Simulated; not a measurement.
# Ta2O3: one candidate structure, part 3 of 4

Aim: relax Ta2O3 from this start, structure listed in a database for this formula (C2/m, No. 12), and see where it ends.

DFT r2SCAN, scalar-relativistic, plane waves, PAW.

### 4 The relaxation

Input file input.yaml:

```yaml
crystal:
  lattice:
    - [5.9029984884, -1.406625314, 0.0]
    - [5.9029984884, 1.406625314, 0.0]
    - [-3.0915435401, 0.0, 6.8856489564]
  atoms:
    - { symbol: Ta, position: [0.1645345277, 0.1645345277, 0.8458390868] }
    - { symbol: Ta, position: [0.8354654723, 0.8354654723, 0.1541609132] }
    - { symbol: Ta, position: [0.3399026887, 0.3399026887, 0.6422069181] }
    - { symbol: Ta, position: [0.6600973113, 0.6600973113, 0.3577930819] }
    - { symbol: O, position: [0.137558611, 0.137558611, 0.5564780606] }
    - { symbol: O, position: [0.862441389, 0.862441389, 0.4435219394] }
    - { symbol: O, position: [0.185590685, 0.185590685, 0.1539631293] }
    - { symbol: O, position: [0.814409315, 0.814409315, 0.8460368707] }
    - { symbol: O, position: [0.4732709634, 0.4732709634, 0.2078492133] }
    - { symbol: O, position: [0.5267290366, 0.5267290366, 0.7921507867] }
basis:
  ecutwfc: 500
kpoints:
  mp_grid: { grid: [14, 14, 6] }
hamiltonian:
  xc: r2scan
scf:
  occupations: { method: gaussian, width: 0.01 }
output:
  forces: true
  stress: true
  eigenvalues: true
  write_density: true
  write_potential: true
  elf: true
  volumetric_format: npy
relax:
  adjacent_minimum: "off"
  f_tol: 0.01
  max_steps: 80
  cell: { stress_tol: 0.05 }
```

Started as:

```console
$ dft run input.yaml --threads 1 --pin off --max-ram 3072MiB --backend cpu --events-out ev --progress --plain --runs-dir out
```

The log of the run:

```text
Warning: RAYON_NUM_THREADS=1 ignored (pool sized by the plan → 1); use --threads N
basis.fft_grid_basis auto: the FFT boxes are laid along the combinations [[1, -1, 0], [0, 1, 0], [0, 0, 1]] of the cell's own vectors, 2.813, 6.068 and 7.548 Å long. The dense box has 24×45×60 points. Along the cell's own vectors, as sized, it would have 45×45×60, 1.88 times as many. Of the 4 symmetry operations that the crystal satisfies within crystal.symmetry.tolerance (time reversal apart; of a slab, those that keep its plane) the dense box along the cell's own vectors carries 4, and the one as laid loses 2 of those. basis.fft_grid_basis: typed keeps the cell's own vectors: state it where this run's energies or levels are differenced outside the engine with another run's, or held beside a run that keeps those vectors. Those combinations have planes normal to reciprocal vector 3, as the cell's own vectors have. Each planar average written beside output.write_density, output.write_potential has a row for each plane of the box: 60. The volumetric files lie along those combinations, not along the cell's own vectors: a cube or XSF file states them, and fields.json those of NumPy files.
[... 10 set-up lines as earlier in the session ...]
Crystal: 10 atoms, lattice volume = 114.347 Å³
Basis set: ecut = 500 eV, 2891 PW (Γ), FFT grids on a1−a2, a2, a3, exchange–correlation on 96×180×240 points (64 copies of the dense FFT grid, shifted against one another)
Bands: 54, of which v1, the nominal top of the filled ones, is band 44 counted from 1 (43 counted from 0)
[... 2 set-up lines as earlier in the session ...]
k-points: 324 of 1176
[... 10 set-up lines as earlier in the session ...]
SCF iter   1: F=—  HF=-43196.797672 eV  |F-HF|=—  |Δ(HF+E_count)|=         —  Δρ=1.77e-2  dr2=4.34e-1  dr2_τ=5.81e-1  ethr=1.77e-3  ⟨swp⟩=7.6  Hψ=70530  notcnv=0  defer=18
preconditioner: auto → LDOS  [metal: Δε(μ)=0.003 eV  Ē_g=12.062 eV  σ=0.010 eV  W_gap=0.16  n_scr=34 (ndim 8)  ℏωp=26.0 eV  f_vac=0.042  D(μ)=1.15/eV (n_scr^D=6)  β→1.0]
SCF iter   2: F=—  HF=-43197.230460 eV  |F-HF|=—  |Δ(HF+E_count)|=   4.33e-1  Δρ=2.34e-2  dr2=6.91e-1  dr2_τ=7.26e-2  ethr=4.94e-4  ⟨swp⟩=3.4  Hψ=36712  notcnv=0  defer=1752
preconditioner: auto → Resta (q_TF=auto, 2.612 Å⁻¹)  ε∞=6.0  [insulator: Δε(μ)=0.020 eV  Ē_g=11.638 eV  σ=0.010 eV  W_gap=0.84  n_scr=34 (ndim 8)  ℏωp=26.0 eV  f_vac=0.043  D(μ)=0.31/eV (n_scr^D=0)  ε∞_Penn≈6.0  β→0.5]
SCF iter   3: F=—  HF=-43197.072035 eV  |F-HF|=—  |Δ(HF+E_count)|=   1.58e-1  Δρ=4.82e-3  dr2=1.64e-2  dr2_τ=1.42e-3  ethr=4.94e-4  ⟨swp⟩=3.0  Hψ=27976  notcnv=0  defer=1755
SCF iter   4: F=—  HF=-43197.077188 eV  |F-HF|=—  |Δ(HF+E_count)|=   5.15e-3  Δρ=1.97e-3  dr2=4.37e-3  dr2_τ=5.87e-4  ethr=1.87e-5  ⟨swp⟩=2.8  Hψ=29646  notcnv=0  defer=1742
SCF iter   5: F=—  HF=-43197.076576 eV  |F-HF|=—  |Δ(HF+E_count)|=   6.12e-4  Δρ=4.18e-4  dr2=2.08e-4  dr2_τ=3.82e-5  ethr=4.97e-6  ⟨swp⟩=2.0  Hψ=25824  notcnv=0  defer=1742
SCF iter   6: F=—  HF=-43197.076602 eV  |F-HF|=—  |Δ(HF+E_count)|=   2.59e-5  Δρ=1.96e-4  dr2=3.33e-5  dr2_τ=3.29e-6  ethr=2.36e-7  ⟨swp⟩=2.0  Hψ=24173  notcnv=0  defer=1742
SCF iter   7: F=—  HF=-43197.076616 eV  |F-HF|=—  |Δ(HF+E_count)|=   1.33e-5  Δρ=8.59e-5  dr2=8.61e-6  dr2_τ=1.22e-6  ethr=3.79e-8  ⟨swp⟩=2.2  Hψ=26715  notcnv=0  defer=1742
SCF iter   8: F=—  HF=-43197.076615 eV  |F-HF|=—  |Δ(HF+E_count)|=   9.47e-7  Δρ=2.62e-5  dr2=8.95e-7  dr2_τ=6.77e-8  ethr=9.79e-9  ⟨swp⟩=2.0  Hψ=24179  notcnv=0  defer=1742
SCF iter   9: F=—  HF=-43197.076615 eV  |F-HF|=—  |Δ(HF+E_count)|=   5.35e-8  Δρ=1.62e-5  dr2=2.82e-7  dr2_τ=3.14e-8  ethr=1.02e-9  ⟨swp⟩=2.0  Hψ=24708  notcnv=0  defer=1742
SCF iter  10: F=-43197.076615 eV  HF=-43197.076615 eV  |F-HF|=1.11e-9  |Δ(HF+E_count)|=   4.00e-8  Δρ=2.60e-6  dr2=1.06e-8  dr2_τ=1.65e-9  ethr=1.14e-10  ⟨swp⟩=18.2  Hψ=144939  notcnv=0
SCF 1 converged in 10 iterations: F = -43197.076615 eV  dr2 = 1.06e-8
relax step   1: F+E_penalty+E_count = -43197.07661465 eV  Δ(F+E_penalty+E_count) = +0.000e0 eV  max|allowed force component| = 1.024e-1 eV/Å  Δτ_max = 0.0000 Å  P = +0.045 GPa  Ω = 114.347 Å³  (10 SCF iters, dr2 threshold 1.00e-7 eV, accepted)
Crystal: 10 atoms, lattice volume = 114.472 Å³
Basis set: ecut = 500 eV, 2883 PW (Γ), FFT grids on a1−a2, a2, a3, exchange–correlation on 96×180×240 points (64 copies of the dense FFT grid, shifted against one another)
[... 2 set-up lines as earlier in the session ...]
iter 1 solved again at ethr=6.08e-6 eV; its pass at ethr=3.10e-3 eV (dr2=5.35e-3 eV) is discarded
SCF iter   1: F=—  HF=-43197.072531 eV  |F-HF|=—  |Δ(HF+E_count)|=         —  Δρ=1.80e-3  dr2=5.14e-3  dr2_τ=1.81e-2  ethr=6.08e-6  ⟨swp⟩=5.2  Hψ=80572  notcnv=0  defer=9
preconditioner: auto → LDOS  [insulator: Δε(μ)=0.023 eV  Ē_g=11.836 eV  σ=0.010 eV  W_gap=0.61  n_scr=34 (ndim 8)  ℏωp=26.0 eV  f_vac=0.041  D(μ)=1.12/eV (n_scr^D=6)  ε∞_Penn≈5.8  β→1.0]
SCF iter   2: F=—  HF=-43197.077804 eV  |F-HF|=—  |Δ(HF+E_count)|=   5.27e-3  Δρ=1.50e-3  dr2=6.84e-3  dr2_τ=2.43e-4  ethr=5.84e-6  ⟨swp⟩=5.1  Hψ=40731  notcnv=0  defer=12
SCF iter   3: F=—  HF=-43197.075894 eV  |F-HF|=—  |Δ(HF+E_count)|=   1.91e-3  Δρ=3.12e-4  dr2=8.38e-5  dr2_τ=1.26e-5  ethr=5.84e-6  ⟨swp⟩=4.0  Hψ=36955  notcnv=0  defer=2
SCF iter   4: F=—  HF=-43197.075898 eV  |F-HF|=—  |Δ(HF+E_count)|=   4.70e-6  Δρ=1.60e-4  dr2=1.96e-5  dr2_τ=3.58e-6  ethr=9.53e-8  ⟨swp⟩=2.0  Hψ=26281  notcnv=0  defer=1
SCF iter   5: F=—  HF=-43197.075898 eV  |F-HF|=—  |Δ(HF+E_count)|=   2.75e-7  Δρ=4.87e-5  dr2=1.93e-6  dr2_τ=1.71e-7  ethr=2.23e-8  ⟨swp⟩=2.0  Hψ=25270  notcnv=0
SCF iter   6: F=-43197.075898 eV  HF=-43197.075898 eV  |F-HF|=9.41e-8  |Δ(HF+E_count)|=   2.20e-7  Δρ=1.85e-5  dr2=2.77e-7  dr2_τ=1.76e-8  ethr=1.05e-9  ⟨swp⟩=16.1  Hψ=160755  notcnv=0
SCF 2 converged in 6 iterations: F = -43197.075898 eV  dr2 = 2.77e-7
relax step   2: F+E_penalty+E_count = -43197.07589825 eV  Δ(F+E_penalty+E_count) = +7.164e-4 eV  max|allowed force component| = 1.208e-1 eV/Å  Δτ_max = 0.0088 Å  P = -0.320 GPa  Ω = 114.472 Å³  energy of the carried Pulay correction = -8.003e-5 eV  (6 SCF iters, dr2 threshold 9.25e-7 eV, rejected (line search))
Crystal: 10 atoms, lattice volume = 114.326 Å³
iter 1 solved again at ethr=2.90e-6 eV; its pass at ethr=3.10e-3 eV (dr2=2.56e-3 eV) is discarded
SCF iter   1: F=—  HF=-43197.076484 eV  |F-HF|=—  |Δ(HF+E_count)|=         —  Δρ=1.22e-3  dr2=2.41e-3  dr2_τ=9.67e-3  ethr=2.90e-6  ⟨swp⟩=5.9  Hψ=77494  notcnv=0  defer=29
preconditioner: auto → LDOS  [metal: Δε(μ)=0.010 eV  Ē_g=11.834 eV  σ=0.010 eV  W_gap=0.49  n_scr=34 (ndim 8)  ℏωp=26.0 eV  f_vac=0.041  D(μ)=1.00/eV (n_scr^D=6)  β→1.0]
SCF iter   2: F=—  HF=-43197.078644 eV  |F-HF|=—  |Δ(HF+E_count)|=   2.16e-3  Δρ=1.09e-3  dr2=3.64e-3  dr2_τ=1.35e-4  ethr=2.74e-6  ⟨swp⟩=5.2  Hψ=40315  notcnv=0  defer=14
SCF iter   3: F=—  HF=-43197.077695 eV  |F-HF|=—  |Δ(HF+E_count)|=   9.49e-4  Δρ=2.06e-4  dr2=3.55e-5  dr2_τ=6.53e-6  ethr=2.74e-6  ⟨swp⟩=3.8  Hψ=35208  notcnv=0  defer=3
SCF iter   4: F=—  HF=-43197.077697 eV  |F-HF|=—  |Δ(HF+E_count)|=   2.27e-6  Δρ=1.17e-4  dr2=1.17e-5  dr2_τ=1.96e-6  ethr=4.04e-8  ⟨swp⟩=2.3  Hψ=30082  notcnv=0  defer=1
SCF iter   5: F=—  HF=-43197.077696 eV  |F-HF|=—  |Δ(HF+E_count)|=   9.10e-7  Δρ=2.53e-5  dr2=4.78e-7  dr2_τ=7.02e-8  ethr=1.32e-8  ⟨swp⟩=2.0  Hψ=25288  notcnv=0  defer=1
SCF iter   6: F=—  HF=-43197.077697 eV  |F-HF|=—  |Δ(HF+E_count)|=   4.36e-7  Δρ=8.19e-6  dr2=6.73e-8  dr2_τ=6.27e-9  ethr=5.43e-10  ⟨swp⟩=2.0  Hψ=29309  notcnv=0  defer=1
SCF iter   7: F=—  HF=-43197.077697 eV  |F-HF|=—  |Δ(HF+E_count)|=   7.46e-9  Δρ=3.04e-6  dr2=7.48e-9  dr2_τ=1.35e-9  ethr=7.65e-11  ⟨swp⟩=2.2  Hψ=27452  notcnv=0  defer=1
SCF iter   8: F=—  HF=-43197.077697 eV  |F-HF|=—  |Δ(HF+E_count)|=  5.89e-10  Δρ=9.94e-7  dr2=4.01e-10  dr2_τ=8.57e-11  ethr=8.50e-12  ⟨swp⟩=2.0  Hψ=25933  notcnv=0  defer=1
SCF iter   9: F=-43197.077697 eV  HF=-43197.077697 eV  |F-HF|=3.64e-11  |Δ(HF+E_count)|=  4.58e-10  Δρ=2.99e-7  dr2=4.62e-11  dr2_τ=8.67e-12  ethr=1.00e-12  ⟨swp⟩=12.2  Hψ=115039  notcnv=0
SCF 3 converged in 9 iterations: F = -43197.077697 eV  dr2 = 4.62e-11
relax step   3: F+E_penalty+E_count = -43197.07769671 eV  Δ(F+E_penalty+E_count) = -1.082e-3 eV  max|allowed force component| = 2.654e-2 eV/Å  Δτ_max = 0.0038 Å  P = +0.049 GPa  Ω = 114.326 Å³  energy of the carried Pulay correction = +1.377e-5 eV  (9 SCF iters, accepted)
[... 11 lines left out ...]
relax step   4: F+E_penalty+E_count = -43197.07777096 eV  Δ(F+E_penalty+E_count) = -7.425e-5 eV  max|allowed force component| = 5.793e-3 eV/Å  Δτ_max = 0.0018 Å  P = -0.030 GPa  Ω = 114.342 Å³  energy of the carried Pulay correction = +3.207e-6 eV  (6 SCF iters, dr2 threshold 4.40e-8 eV, accepted)
[... 9 lines left out ...]
relax step   5: F+E_penalty+E_count = -43197.07779873 eV  Δ(F+E_penalty+E_count) = -2.777e-5 eV  max|allowed force component| = 2.733e-3 eV/Å  Δτ_max = 0.0006 Å  P = -0.003 GPa  Ω = 114.332 Å³  energy of the carried Pulay correction = +1.009e-5 eV  (5 SCF iters, dr2 threshold 2.53e-8 eV, accepted)
[... 1 set-up line as earlier in the session ...]
iter 1 solved again at ethr=8.85e-8 eV; its pass at ethr=3.10e-3 eV (dr2=7.79e-5 eV) is discarded
SCF iter   1: F=—  HF=-43197.077779 eV  |F-HF|=—  |Δ(HF+E_count)|=         —  Δρ=2.18e-5  dr2=1.62e-8  dr2_τ=3.45e-8  ethr=8.85e-8  ⟨swp⟩=4.3  Hψ=129760  notcnv=0
eigensolver tolerance schedule: the retry pair's looser diagonalisation over-reported the residual by 4800.36 of it (diagonalisation noise at 0.16 of the residual, at the tolerance the schedule requests for it); recorded, not acted on — ethr = c·dr2/N_el stays at c = 1.0e-1
SCF iter   2: F=—  HF=-43197.077782 eV  |F-HF|=—  |Δ(HF+E_count)|=   2.50e-6  Δρ=2.53e-6  dr2=8.92e-9  dr2_τ=7.55e-10  ethr=1.84e-11  ⟨swp⟩=3.9  Hψ=46728  notcnv=0
SCF iter   3: F=—  HF=-43197.077782 eV  |F-HF|=—  |Δ(HF+E_count)|=   1.10e-9  Δρ=2.43e-6  dr2=7.20e-9  dr2_τ=7.98e-10  ethr=1.01e-11  ⟨swp⟩=3.4  Hψ=37012  notcnv=0
SCF iter   4: F=—  HF=-43197.077782 eV  |F-HF|=—  |Δ(HF+E_count)|=  6.84e-10  Δρ=7.81e-7  dr2=8.78e-10  dr2_τ=3.48e-11  ethr=8.19e-12  ⟨swp⟩=2.0  Hψ=23170  notcnv=0
SCF iter   5: F=-43197.077782 eV  HF=-43197.077782 eV  |F-HF|=2.18e-11  |Δ(HF+E_count)|=  1.09e-10  Δρ=2.10e-7  dr2=4.56e-11  dr2_τ=2.66e-12  ethr=1.00e-12  ⟨swp⟩=6.0  Hψ=100651  notcnv=0
SCF 6 converged in 5 iterations: F = -43197.077782 eV  dr2 = 4.56e-11
relax step   6: F+E_penalty+E_count = -43197.07778157 eV  Δ(F+E_penalty+E_count) = +1.716e-5 eV  max|allowed force component| = 2.723e-3 eV/Å  Δτ_max = 0.0000 Å  P = -0.003 GPa  Ω = 114.332 Å³  stress off target by 3.45e-2 GPa  SCF on the basis re-selected at this cell (its energy is not comparable with the rows above)  (5 SCF iters)
basis re-selected at this cell: Δ(F+E_penalty+E_count) = +1.716e-5 eV, ΔP = +0.000 GPa vs the last step (what re-selecting the basis moved, of the pressure what is left beyond the Pulay correction that the steps carried, after the strain that the cell walked since its last selection, with what the two solves' SCF thresholds leave and, on support functions, any second-order correction that the steps lacked; it is no measure of the basis error at this ecutwfc). This SCF's stress stands 3.45e-2 GPa from its target on what of the cell is left free (relax.cell.stress_tol is 5.00e-2 GPa) and its largest allowed force component is 2.72e-3 eV/Å (relax.f_tol is 1.00e-2 eV/Å): within both
SCF converged after 5 iterations
Free energy (F): -43197.077782 eV
Harris-Foulkes:  -43197.077782 eV  (|F-HF|=2.18e-11)
Internal energy: -43197.077729 eV  (E = F + TS)
E sigma→0 (E₀):  -43197.077755 eV
Entropy (-TS):   -0.000052 eV (-0.005 meV/atom)
Fermi energy:    15.592565 eV
--- Per-component energies (eV) ---
  E_band       = -566.505827
  E_kinetic    = 2537.970556
  E_local      = -4739.966116  (includes V_loc(G=0)·N_el)
  E_nonlocal   = 344.980759
  E_hartree    = 1718.590085
  E_xc         = -1261.456160
  E_vxc        = -1525.089587  (∫ρ·V_xc dr)
  E_paw        = -34654.019460  (= ΣΔE_a)
  E_vpaw       = -706.165513  (= ΣTr[D̂ρ^β])
  E_aug_tail   = 0.006590  (compensation charges beyond the density's cutoff)
  E_vtau       = 84.577342  (kinetic-family band-sum trace: ∫τ·v_τ [+ j·A + Jᵃ·Aᵃ] dr)
  E_ewald      = -7139.967216
  E_core_change = -3.216767  (= ΣΔE_core)
  E_smearing   = -0.000052  (= −TS)
  E_closure    = 0.000000  (closes the sum)
  Σ components = -43197.077782   (vs F -43197.077782, Δ=0.00e0)
--- Forces (eV/Å), atoms counted from 1 ---
  atom   1  Ta     0.00226187     0.00000000     0.00097041
  atom   2  Ta    -0.00226187    -0.00000000    -0.00097041
  atom   3  Ta    -0.00090820     0.00000000     0.00117099
  atom   4  Ta     0.00090820    -0.00000000    -0.00117099
  atom   5  O     -0.00029312    -0.00000000     0.00272313
  atom   6  O      0.00029312     0.00000000    -0.00272313
  atom   7  O     -0.00164691    -0.00000000     0.00092511
  atom   8  O      0.00164691     0.00000000    -0.00092511
  atom   9  O     -0.00099985    -0.00000000     0.00020848
  atom  10  O      0.00099985     0.00000000    -0.00020848
  max |Σ_I F_I| component: 2.17e-19 eV/Å
--- Stress (GPa, compression-positive) ---
        0.026286       0.000000      -0.020267
        0.000000      -0.008632       0.000000
       -0.020268       0.000000      -0.027690
  P = ⅓ Tr σ = -0.0033 GPa (-0.033 kbar)
--- Band table (eV; the first three rows and the last of 324) ---
  k-point 0: bands = ["-55.1637", "-55.1165", "-55.0799", "-55.0118", "-21.5688", "-21.4897", "-21.4746", "-21.2005", "-21.0458", "-20.9023", "-20.6748", "-20.6547", "-20.6254", "-20.5771", "-20.4379", "-20.4001", "-6.8614", "-6.1655", "-5.6289", "-5.3479", "-4.9743", "-4.9714", "6.0809", "6.3658", "7.3492", "8.2643", "8.5841", "8.6976", "9.1207", "9.3301", "9.5432", "9.5823", "9.7126", "10.5225", "10.7922", "10.8264", "11.0549", "11.6110", "11.6524", "11.7133", "12.7007", "12.8571", "13.4352", "14.9436", "16.2814", "16.6030", "16.9411", "17.3860", "18.3587", "18.8924", "18.9711", "18.9773", "19.8522", "19.8631"]
  k-point 1: bands = ["-55.1634", "-55.1172", "-55.0793", "-55.0119", "-21.5682", "-21.4887", "-21.4606", "-21.2316", "-21.0268", "-20.9079", "-20.6720", "-20.6535", "-20.6269", "-20.5785", "-20.4375", "-20.4003", "-6.8049", "-6.1664", "-5.6720", "-5.3827", "-4.9741", "-4.9651", "6.1868", "6.5020", "7.3152", "8.2615", "8.5201", "8.6102", "9.0679", "9.3636", "9.4912", "9.5564", "9.7061", "10.4950", "10.8208", "10.8215", "11.0675", "11.4368", "11.5993", "11.6732", "12.7399", "13.0018", "13.5496", "14.9446", "16.2646", "16.6800", "16.8525", "17.3937", "18.5172", "18.9701", "19.0665", "19.0852", "19.7930", "19.8277"]
  k-point 2: bands = ["-55.1628", "-55.1187", "-55.0782", "-55.0120", "-21.5668", "-21.4860", "-21.4219", "-21.2955", "-20.9965", "-20.9208", "-20.6666", "-20.6505", "-20.6303", "-20.5814", "-20.4368", "-20.4005", "-6.6498", "-6.2333", "-5.7025", "-5.4839", "-4.9686", "-4.9584", "6.4681", "6.8308", "7.2358", "8.0568", "8.4162", "8.5188", "8.8425", "9.2274", "9.4512", "9.6719", "9.8633", "10.4444", "10.8043", "10.9028", "11.0314", "11.1051", "11.4791", "11.5855", "12.9223", "13.0623", "13.9560", "14.8151", "16.2270", "16.7161", "16.8512", "17.3961", "18.8978", "19.1335", "19.2194", "19.3492", "19.6861", "19.8533"]
  k-point 323: bands = ["-55.1624", "-55.1189", "-55.0782", "-55.0123", "-21.5625", "-21.4922", "-21.3399", "-21.3355", "-21.0127", "-20.9560", "-20.6601", "-20.6495", "-20.6332", "-20.5811", "-20.4354", "-20.3999", "-6.3141", "-6.2758", "-5.7132", "-5.6256", "-5.0711", "-5.0594", "7.0622", "7.4413", "7.4420", "7.4947", "7.9205", "8.1345", "9.0277", "9.0943", "9.4791", "9.6730", "9.6833", "10.1034", "10.6897", "10.7254", "11.1083", "11.2095", "11.2696", "11.6349", "13.0749", "13.5774", "14.3318", "14.9862", "16.0883", "16.8617", "17.0611", "17.4143", "18.8469", "18.8787", "19.0977", "19.5432", "19.7083", "19.7490"]
--- Relaxed structure (5 steps of the walk, 4 accepted, 1 SCFs on fresh bases) ---
  F+E_penalty+E_count = -43197.07778157 eV   max|allowed force component| = 2.723e-3 eV/Å   (the final SCF, on the basis selected at the relaxed cell)
  cell:  # Å, volume = 114.3315 Å³
    - [5.910043777645038, -1.4056739163374354, 0.005746208395581283]
    - [5.910043777645038, 1.4056739163374354, 0.005746208395581283]
    - [-3.08853057043321, 1.6665486821160555e-18, 6.878143488376228]
  atoms:
    - { symbol: Ta, position: [0.16412911551127377, 0.16412911551127377, 0.8452876119092153] }
    - { symbol: Ta, position: [0.8358708844887265, 0.8358708844887265, 0.15471238809078455] }
    - { symbol: Ta, position: [0.3399041660719158, 0.3399041660719158, 0.6424982556250519] }
    - { symbol: Ta, position: [0.6600958339280844, 0.6600958339280844, 0.35750174437494797] }
    - { symbol: O, position: [0.1375222882527664, 0.1375222882527664, 0.5562186362893323] }
    - { symbol: O, position: [0.862477711747234, 0.862477711747234, 0.4437813637106677] }
    - { symbol: O, position: [0.18534106786489749, 0.18534106786489749, 0.15383872622674133] }
    - { symbol: O, position: [0.8146589321351028, 0.8146589321351028, 0.8461612737732584] }
    - { symbol: O, position: [0.47343455422416486, 0.47343455422416486, 0.20804642862952757] }
    - { symbol: O, position: [0.5265654457758353, 0.5265654457758353, 0.7919535713704724] }
```

Wall time 31 min (1 thread of Arm Neoverse V1, shared host); peak memory 1.8 GiB.

Step by step:

| step | energy from step 1 (eV/cell) | largest force component (eV/Å) | pressure (GPa) | volume (Å³) |
| --- | --- | --- | --- | --- |
| 1 | 0.0000 | 0.1024 | 0.05 | 114.35 |
| 2 | 0.0007 | 0.1208 | -0.32 | 114.47 |
| 3 | -0.0011 | 0.0265 | 0.05 | 114.33 |
| 4 | -0.0012 | 0.0058 | -0.03 | 114.34 |
| 5 | -0.0012 | 0.0027 | 0.00 | 114.33 |
| 6 | -0.0012 | 0.0027 | 0.00 | 114.33 |

Step 1 is the start. Step 6 repeats the geometry before it on a plane-wave basis chosen anew for that cell, so its energy need not be comparable with the rows above. Step 2 was tried and not accepted.

Lengths and angles in the start's conventional setting:

|  | before | after | change |
| --- | --- | --- | --- |
| a (Å) | 11.806 | 11.820 | +0.1 % |
| b (Å) | 2.813 | 2.811 | -0.1 % |
| c (Å) | 7.548 | 7.540 | -0.1 % |
| β (°) | 114.18 | 114.13 | 0.0 % |
| volume (Å³/atom) | 11.43 | 11.43 | 0.0 % |
| shortest distance (Å) | 2.025 | 2.026 | +0.1 % |
| space group (0.01 Å) | C2/m | C2/m | same |

The run keeps the 4 symmetry operations of the start, so it could not have lowered the symmetry.

Axes a, b and c in the maps are those of this run's conventional cell (a, b, c = 11.820, 2.811, 7.540 Å).

Density in a lattice plane of the grid's cell (edges 11.82 and 7.54 Å, at 0.000 of the third edge), which holds Ta and O.

Ten even steps from '0' (0.01 e/Å³) to '9' (5.94 e/Å³):
```
000265100000000000025200
001756000000493000199100
001430002312861000121000
000111046720100000000000
001981167400000000000000
003720010000000001002730
000000000000000476118910
000000000000102764011100
000012100016821320003410
000199100039400000065710
000252000000000000156200
000000000000000000000000
```
Columns run along the first of these edges and rows up along the second, over one cell in 24 and 12 even steps from the bottom left corner. Atoms in the plane (fractional): Ta at (0.16, 0.85), Ta at (0.84, 0.15), Ta at (0.34, 0.64), Ta at (0.66, 0.36), O at (0.14, 0.56), O at (0.86, 0.44), O at (0.19, 0.15), O at (0.81, 0.85), O at (0.47, 0.21), O at (0.53, 0.79).

ELF in the same plane.

Ten even steps from '0' (0.00) to '9' (0.83):
```
000788410001687267389950
004708200006979322966920
004862126838887213887310
001587182545861000133210
029777187810000001772462
059883331000000013338895
026427710000001878177792
001233100016854528178510
001378831278883862126840
002966922397960000280740
005998376278610001488700
002411484000000048411420
```
Columns run along the first of these edges and rows up along the second, over one cell in 24 and 12 even steps from the bottom left corner. Atoms in the plane (fractional): Ta at (0.16, 0.85), Ta at (0.84, 0.15), Ta at (0.34, 0.64), Ta at (0.66, 0.36), O at (0.14, 0.56), O at (0.86, 0.44), O at (0.19, 0.15), O at (0.81, 0.85), O at (0.47, 0.21), O at (0.53, 0.79).

Both are smooth fields of the valence electrons: close to the nuclei they are not physical.

Outside the cores ELF peaks at 0.85 in the shell around O, 0.7 Å from O; 0.85 beside O, off the lines to its neighbours, 0.6 Å from O; 0.79 between the atoms, 1.6 Å from Ta.

[end of part 3 of 4]
